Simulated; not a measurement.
# C6H11GeNSi: single points with varied inputs, part 2 of 2

Gaussian basis; the settings change from run to run.

## (7) LC-wPBE/6-31G*

Options: atoms shaken by 0.15 Å.

The input, in.yaml:

```yaml
crystal:
  periodic: [false, false, false]
  atoms:
    - {symbol: Si, position_ang: [-1.300187, -1.538925, 1.830952]}
    - {symbol: N, position_ang: [-0.863883, -0.115286, 1.059914]}
    - {symbol: Ge, position_ang: [-1.919082, 1.463531, 1.339919]}
    - {symbol: C, position_ang: [-0.071548, -0.031167, 0.127319]}
    - {symbol: C, position_ang: [0.966774, -1.060713, -0.302912]}
    - {symbol: C, position_ang: [2.177506, -0.775596, -1.129422]}
    - {symbol: C, position_ang: [2.242877, -0.085840, -2.032135]}
    - {symbol: C, position_ang: [1.216945, 0.800843, -2.378273]}
    - {symbol: C, position_ang: [0.079287, 0.860801, -0.817764]}
    - {symbol: H, position_ang: [-0.044730, -1.900917, 2.680619]}
    - {symbol: H, position_ang: [-2.414985, -1.403445, 2.406116]}
    - {symbol: H, position_ang: [-1.315874, -2.590084, 0.844889]}
    - {symbol: H, position_ang: [-2.587483, 1.277817, 2.659886]}
    - {symbol: H, position_ang: [-1.061579, 2.756120, 1.331081]}
    - {symbol: H, position_ang: [-3.030571, 1.885474, -0.285044]}
    - {symbol: H, position_ang: [1.090737, -1.740642, 0.738300]}
    - {symbol: H, position_ang: [3.077982, -1.660552, -1.111406]}
    - {symbol: H, position_ang: [2.689204, 0.137162, -2.798715]}
    - {symbol: H, position_ang: [1.151335, 1.541904, -2.863751]}
    - {symbol: H, position_ang: [-0.704574, 1.715144, -1.380060]}
basis:
  gaussian: {orbitals: "6-31G*"}
hamiltonian: {xc: {name: LC-wPBE}}
output: {forces: true}
```

On the command line:

```console
$ dft run in.yaml --threads 4 --pin off --events-out ev --progress --plain --max-ram 46080MiB --backend cpu
```

The program printed:

```text
Functional definition: LC-wPBE
  name "LC-wPBE"
  cite "Vydrov & Scuseria, J. Chem. Phys. 125, 234109 (2006) doi:10.1063/1.2409292"
  cite "Heyd & Scuseria, J. Chem. Phys. 120, 7274 (2004) doi:10.1063/1.1668634"
  cite "Ernzerhof & Perdew, J. Chem. Phys. 109, 3313 (1998) doi:10.1063/1.476928"
  cite "Perdew, Burke & Ernzerhof, Phys. Rev. Lett. 77, 3865 (1996) doi:10.1103/PhysRevLett.77.3865"
  parent pbe
  parameter omega = 0.4/bohr
  exchange = pbe_x_sr(omega) + exact_x_lr(omega)
  correlation = pbe_c
2211 factors; their error is unknown
682 factors; integrals over basis functions are off by at most 1.6e-5 eV
mean field evaluation 1: about -72242.8949 eV, gradient 5.2e1 eV
mean field evaluation 2: about -72245.0721 eV, gradient 4.6e1 eV
mean field evaluation 4: about -72249.0261 eV, gradient 2.9e0 eV
mean field evaluation 8: about -72249.0560 eV, gradient 1.4e-1 eV
mean field evaluation 16: about -72248.9009 eV, gradient 1.3e-3 eV
mean field -72248.90087501 eV, -2655.0981350929 hartree, gradient 6.9e-5 eV, S^2 0.000000; 0 other end points of the search recorded, 0 dependent functions left out
the calculation of the forces begins
reference -72248.90087502 eV, -2655.0981350932 hartree; 50, 50 occupied and 131, 131 virtual orbitals, 2211 factors
Total energy: -72248.90087502 eV, -2655.0981350932 hartree
Atom 0 at    -1.300187    -1.538925     1.830952 Å, force     7.403295    -2.627749    -1.367079 eV/Å
Atom 1 at    -0.863883    -0.115286     1.059914 Å, force    -7.207495     2.517204     6.744156 eV/Å
Atom 2 at    -1.919082     1.463531     1.339919 Å, force    -0.677131     0.977134    -3.537922 eV/Å
Atom 3 at    -0.071548    -0.031167     0.127319 Å, force     9.152241    -3.274635    -8.897988 eV/Å
Atom 4 at     0.966774    -1.060713    -0.302912 Å, force     2.356599     0.731212     5.210403 eV/Å
Atom 5 at     2.177506    -0.775596    -1.129422 Å, force    -1.150105   -19.847963    19.595431 eV/Å
Atom 6 at     2.242877    -0.085840    -2.032135 Å, force    -6.677765    15.821485   -13.421385 eV/Å
Atom 7 at     1.216945     0.800843    -2.378273 Å, force    -2.946965   -11.284017    15.802964 eV/Å
Atom 8 at     0.079287     0.860801    -0.817764 Å, force    -0.253445     6.767714   -11.253113 eV/Å
Atom 9 at    -0.044730    -1.900917     2.680619 Å, force    -1.271553     0.072089    -0.032861 eV/Å
Atom 10 at    -2.414985    -1.403445     2.406116 Å, force    -5.997284     0.821491     3.437653 eV/Å
Atom 11 at    -1.315874    -2.590084     0.844889 Å, force    -0.328666    -0.722548    -0.611283 eV/Å
Atom 12 at    -2.587483     1.277817     2.659886 Å, force    -0.581891    -0.229486     0.464344 eV/Å
Atom 13 at    -1.061579     2.756120     1.331081 Å, force     0.033253    -0.569131     0.140018 eV/Å
Atom 14 at    -3.030571     1.885474    -0.285044 Å, force     1.558623    -1.005105     2.937256 eV/Å
Atom 15 at     1.090737    -1.740642     0.738300 Å, force     0.250786     0.902601    -3.538237 eV/Å
Atom 16 at     3.077982    -1.660552    -1.111406 Å, force    -2.712448     2.315255     0.732090 eV/Å
Atom 17 at     2.689204     0.137162    -2.798715 Å, force     7.989301     0.414337    -7.811402 eV/Å
Atom 18 at     1.151335     1.541904    -2.863751 Å, force    -0.788453    10.571646    -7.634957 eV/Å
Atom 19 at    -0.704574     1.715144    -1.380060 Å, force     1.849104    -2.351534     3.041911 eV/Å
Dipole moment:    -0.303493     0.155084     0.326981 e Å
```

It took 4 s on 4 threads of AMD EPYC 7R13, shared host.

Largest force 27.915 eV/Å, dipole 2.27 D.

## (8) B2PLYP/def2-mTZVP

This run has atoms shaken by 0.08 Å, density fitting with cc-pVTZ-jkfit.

The input, in.yaml:

```yaml
crystal:
  periodic: [false, false, false]
  atoms:
    - {symbol: Si, position_ang: [-1.132412, -1.453646, 1.815954]}
    - {symbol: N, position_ang: [-0.901375, -0.006234, 0.839841]}
    - {symbol: Ge, position_ang: [-1.815328, 1.588485, 1.302062]}
    - {symbol: C, position_ang: [0.115875, -0.017218, -0.196100]}
    - {symbol: C, position_ang: [1.097869, -0.845083, -0.135085]}
    - {symbol: C, position_ang: [2.127005, -1.023156, -1.140508]}
    - {symbol: C, position_ang: [1.978980, -0.142481, -2.025906]}
    - {symbol: C, position_ang: [1.285596, 0.988166, -1.912294]}
    - {symbol: C, position_ang: [0.033579, 1.009674, -1.047021]}
    - {symbol: H, position_ang: [-0.265805, -1.753879, 2.792166]}
    - {symbol: H, position_ang: [-2.555127, -1.164532, 2.612563]}
    - {symbol: H, position_ang: [-1.502471, -2.427314, 0.829209]}
    - {symbol: H, position_ang: [-2.577899, 1.474183, 2.640753]}
    - {symbol: H, position_ang: [-0.861623, 2.675040, 1.324094]}
    - {symbol: H, position_ang: [-2.852575, 1.941568, 0.027369]}
    - {symbol: H, position_ang: [1.204171, -1.713203, 0.646544]}
    - {symbol: H, position_ang: [2.780692, -1.729724, -1.148694]}
    - {symbol: H, position_ang: [3.126152, -0.030574, -2.905541]}
    - {symbol: H, position_ang: [1.277570, 1.683252, -3.014448]}
    - {symbol: H, position_ang: [-0.642763, 1.778805, -1.256441]}
basis:
  gaussian: {orbitals: def2-mTZVP, fitting: {mean_field: cc-pVTZ-jkfit}}
hamiltonian: {xc: {name: B2PLYP}}
output: {forces: true}
```

Same command.

The program printed:

```text
Functional definition: B2PLYP
  name "B2PLYP"
  cite "Grimme, J. Chem. Phys. 124, 034108 (2006) doi:10.1063/1.2148954"
  cite "Becke, Phys. Rev. A 38, 3098 (1988) doi:10.1103/PhysRevA.38.3098"
  cite "Lee, Yang & Parr, Phys. Rev. B 37, 785 (1988) doi:10.1103/PhysRevB.37.785"
  parameter a = 0.53
  parameter c = 0.27
  exchange = (1 - a)*b88_x + a*exact_x
  correlation = (1 - c)*lyp_c + c*(mp2_os + mp2_ss)
1211 factors; integrals over basis functions are off by at most 1.7e-1 eV
mean field evaluation 1: about -72239.2489 eV, gradient 6.6e1 eV
mean field evaluation 2: about -72239.2478 eV, gradient 6.6e1 eV
mean field evaluation 4: about -72249.2452 eV, gradient 9.5e0 eV
mean field evaluation 8: about -72249.4444 eV, gradient 8.4e-2 eV
mean field evaluation 16: about -72249.4444 eV, gradient 2.4e-4 eV
mean field -72249.44437110 eV, -2655.1181082055 hartree, gradient 3.1e-6 eV, S^2 0.000000; 0 other end points of the search recorded, 0 dependent functions left out
21 core orbitals not correlated: weight in the atoms' cores, before any rotation towards them, 1.000 or more for the frozen orbitals, at most 0.000 for the correlated occupied ones
reference -72249.44461451 eV, -2655.1181171508 hartree; 29, 29 occupied and 174, 174 virtual orbitals, 1211 factors
second order -43.17485543 eV of doubles, -0.00000000 eV of singles
the calculation of the forces begins
Total energy: -72261.10182548 eV, -2655.5465117522 hartree
Atom 0 at    -1.132412    -1.453646     1.815954 Å, force    -5.094497     2.302188    -1.498210 eV/Å
Atom 1 at    -0.901375    -0.006234     0.839841 Å, force     0.066838    -0.435257     1.033882 eV/Å
Atom 2 at    -1.815328     1.588485     1.302062 Å, force    -1.934306    -1.180130    -1.732873 eV/Å
Atom 3 at     0.115875    -0.017218    -0.196100 Å, force    -6.198240     3.038981     3.891170 eV/Å
Atom 4 at     1.097869    -0.845083    -0.135085 Å, force     6.352176    -7.981364     1.156791 eV/Å
Atom 5 at     2.127005    -1.023156    -1.140508 Å, force    -5.970451     0.130706     6.094568 eV/Å
Atom 6 at     1.978980    -0.142481    -2.025906 Å, force     7.175068     4.532682    -8.059081 eV/Å
Atom 7 at     1.285596     0.988166    -1.912294 Å, force    -6.060996     4.178376    -3.846781 eV/Å
Atom 8 at     0.033579     1.009674    -1.047021 Å, force     6.271785     0.778754    -5.053720 eV/Å
Atom 9 at    -0.265805    -1.753879     2.792166 Å, force     2.543042    -0.969072     2.232538 eV/Å
Atom 10 at    -2.555127    -1.164532     2.612563 Å, force     1.839674    -0.357224    -0.892299 eV/Å
Atom 11 at    -1.502471    -2.427314     0.829209 Å, force     0.261434    -1.162933    -0.256617 eV/Å
Atom 12 at    -2.577899     1.474183     2.640753 Å, force     0.162086    -0.172275    -0.309650 eV/Å
Atom 13 at    -0.861623     2.675040     1.324094 Å, force     1.314285     1.424039     0.125436 eV/Å
Atom 14 at    -2.852575     1.941568     0.027369 Å, force     0.894261    -0.379183     1.431713 eV/Å
Atom 15 at     1.204171    -1.713203     0.646544 Å, force    -0.728066     2.016237    -1.018743 eV/Å
Atom 16 at     2.780692    -1.729724    -1.148694 Å, force     3.821503    -4.376136     0.294887 eV/Å
Atom 17 at     3.126152    -0.030574    -2.905541 Å, force    -3.687033    -0.478558     2.182265 eV/Å
Atom 18 at     1.277570     1.683252    -3.014448 Å, force     0.073054    -1.593300     3.835074 eV/Å
Atom 19 at    -0.642763     1.778805    -1.256441 Å, force    -1.101615     0.683467     0.389651 eV/Å
Dipole moment:     0.140872    -0.017112     0.160196 e Å
```

Wall time 15 s (4 threads of AMD EPYC 7R13, shared host).

Largest force 11.704 eV/Å, dipole 1.03 D.

## (9) RPA/cc-pVTZ

Set apart from the defaults: density fitting with cc-pVTZ-jkfit, relativity set to scalar, correlated electrons set to all.

The input, in.yaml:

```yaml
crystal:
  periodic: [false, false, false]
  atoms:
    - {symbol: Si, position_ang: [-1.259841, -1.452749, 1.760541]}
    - {symbol: N, position_ang: [-0.905625, -0.011693, 0.856966]}
    - {symbol: Ge, position_ang: [-1.838107, 1.565370, 1.174961]}
    - {symbol: C, position_ang: [0.110321, -0.015718, -0.107499]}
    - {symbol: C, position_ang: [1.085141, -1.019190, -0.114949]}
    - {symbol: C, position_ang: [2.084017, -1.036744, -1.072468]}
    - {symbol: C, position_ang: [2.150031, -0.051695, -2.045820]}
    - {symbol: C, position_ang: [1.193213, 0.951007, -2.046144]}
    - {symbol: C, position_ang: [0.186276, 0.969528, -1.096397]}
    - {symbol: H, position_ang: [-0.204613, -1.793395, 2.755662]}
    - {symbol: H, position_ang: [-2.527948, -1.200803, 2.486806]}
    - {symbol: H, position_ang: [-1.414120, -2.613059, 0.844792]}
    - {symbol: H, position_ang: [-2.629855, 1.338603, 2.466506]}
    - {symbol: H, position_ang: [-0.820231, 2.705324, 1.326668]}
    - {symbol: H, position_ang: [-2.796038, 1.874565, 0.010183]}
    - {symbol: H, position_ang: [1.076616, -1.789303, 0.649549]}
    - {symbol: H, position_ang: [2.824027, -1.828762, -1.048811]}
    - {symbol: H, position_ang: [2.935060, -0.065162, -2.791845]}
    - {symbol: H, position_ang: [1.221723, 1.729647, -2.800098]}
    - {symbol: H, position_ang: [-0.561744, 1.753529, -1.142505]}
basis:
  gaussian: {orbitals: cc-pVTZ, fitting: {mean_field: cc-pVTZ-jkfit}}
hamiltonian: {xc: {name: HF}, pseudopotentials: {relativity: scalar}}
correlation: {method: rpa, electrons: all}
```

On the command line:

```console
$ dft run in.yaml --threads 4 --pin off --events-out ev --progress --plain --max-ram 46080MiB --backend cuda --devices 0, --max-vram 37GiB
```

The program printed:

```text
Functional definition: HF
  name "HF"
  cite "Fock, Z. Phys. 61, 126 (1930) doi:10.1007/BF01340294"
  parent pbe
  exchange = exact_x
  correlation = 0
1211 factors; integrals over basis functions are off by at most 7.2e-1 eV
mean field evaluation 1: about -72657.4378 eV, gradient 4.5e1 eV
mean field evaluation 2: about -72662.4462 eV, gradient 1.9e1 eV
mean field evaluation 4: about -72663.4352 eV, gradient 1.6e0 eV
mean field evaluation 8: about -72663.4425 eV, gradient 1.5e-6 eV
mean field -72663.44245263 eV, -2670.3322570839 hartree, gradient 1.5e-6 eV, S^2 0.000000; 0 other end points of the search recorded, 0 dependent functions left out; unrestricted orbitals would lower it
reference -72663.44245263 eV, -2670.3322570839 hartree; 50, 50 occupied and 391, 391 virtual orbitals, 1211 factors
Total energy: -72719.79136575 eV, -2672.4030414462 hartree
Relativity: scalar
```

It took 3.5 s on 1 × H100 (card shared with other runs) with 4 threads of AMD EPYC 7R13, shared host; peak host memory 1.7 GiB.

## (10) B2GP-PLYP/cc-pVTZ

Set apart from the defaults: density fitting with cc-pVTZ-jkfit.

Changes to in.yaml since step 9:

```diff
@@ -25,3 +25,2 @@
   gaussian: {orbitals: cc-pVTZ, fitting: {mean_field: cc-pVTZ-jkfit}}
-hamiltonian: {xc: {name: HF}, pseudopotentials: {relativity: scalar}}
-correlation: {method: rpa, electrons: all}
+hamiltonian: {xc: {name: B2GP-PLYP}}
```

Launched as before.

The program printed:

```text
Functional definition: B2GP-PLYP
  name "B2GP-PLYP"
  cite "Karton, Tarnopolsky, Lamère, Schatz & Martin, J. Phys. Chem. A 112, 12868 (2008) doi:10.1021/jp801805p"
  cite "Becke, Phys. Rev. A 38, 3098 (1988) doi:10.1103/PhysRevA.38.3098"
  cite "Lee, Yang & Parr, Phys. Rev. B 37, 785 (1988) doi:10.1103/PhysRevB.37.785"
  parameter a = 0.65
  parameter c = 0.36
  exchange = (1 - a)*b88_x + a*exact_x
  correlation = (1 - c)*lyp_c + c*(mp2_os + mp2_ss)
1211 factors; integrals over basis functions are off by at most 7.2e-1 eV
mean field evaluation 1: about -72240.8481 eV, gradient 5.3e1 eV
mean field evaluation 2: about -72240.8464 eV, gradient 5.3e1 eV
mean field evaluation 4: about -72247.3807 eV, gradient 6.7e0 eV
mean field evaluation 8: about -72247.4822 eV, gradient 4.6e-2 eV
mean field evaluation 16: about -72247.4822 eV, gradient 5.9e-5 eV
mean field -72247.48219958 eV, -2655.0459997321 hartree, gradient 3.2e-6 eV, S^2 0.000000; 0 other end points of the search recorded, 0 dependent functions left out
21 core orbitals not correlated: weight in the atoms' cores, before any rotation towards them, 1.000 or more for the frozen orbitals, at most 0.000 for the correlated occupied ones
reference -72247.48236665 eV, -2655.0460058721 hartree; 29, 29 occupied and 391, 391 virtual orbitals, 1211 factors
second order -47.07026521 eV of doubles, -0.00000000 eV of singles
Total energy: -72264.42766213 eV, -2655.6687339949 hartree
```

Run time: 3.6 s. Hardware: 1 × H100 (card shared with other runs) with 4 threads of AMD EPYC 7R13, shared host; peak host memory 1.7 GiB.

## (11) The runs in one table

| level | charge | multiplicity | geometry | functions | energy (eV) | time |
| --- | --- | --- | --- | --- | --- | --- |
| RPA/cc-pVTZ-DK | 0 | 1 | relaxed | 441 | -72862.700 | 6 s |
| wB97/cc-pVDZ | 0 | 1 | relaxed | 198 | -72289.141 | 9.5 s |
| r2SCANh/def2-TZVP | 0 | 1 | relaxed | 368 | -72769.416 | 4.3 s |
| PBE0/STO-3G | 0 | 1 | relaxed | 73 | -71903.158 | 1.8 s |
| B97/STO-3G | 0 | 3 | shaken | 73 | -71422.667 | 9 s |
| LC-wPBE/6-31G* | 0 | 1 | shaken | 181 | -72248.901 | 4 s |
| B2PLYP/def2-mTZVP | 0 | 1 | shaken | 224 | -72261.102 | 15 s |
| RPA/cc-pVTZ | 0 | 1 | relaxed | 441 | -72719.791 | 3.5 s |
| B2GP-PLYP/cc-pVTZ | 0 | 1 | relaxed | 441 | -72264.428 | 3.6 s |

## (12) What came out

This closing draws on all 2 parts.

| quantity | value |
| --- | --- |
| runs | 9 |
| quickest | PBE0/STO-3G, 1.8 s |
| slowest | B2PLYP/def2-mTZVP, 15 s |
| spread of total energies, same state and geometry | 959.5 eV |
| dipole, same state and geometry | 0.75 to 1.95 D |

In words: B2PLYP/def2-mTZVP took 8 times as long as PBE0/STO-3G. The jobs differ in tasks and options as well as level. Total energies at one charge and spin differ by 960 eV between levels, so only differences within one level mean anything. Some of these runs are scalar-relativistic and others not, which shifts the totals of all-electron atoms past neon by several eV an atom and more; core potentials, where a basis has them, take the core out of the total altogether. At the PBE0-D4/def2-TZVP geometry and in the same state, the sound runs without point charges leave forces up to 2.93 eV/Å (PBE0/STO-3G), against 27.9 eV/Å where the atoms were moved. At that geometry and state the dipole changes by 162 % between the lowest and highest value.
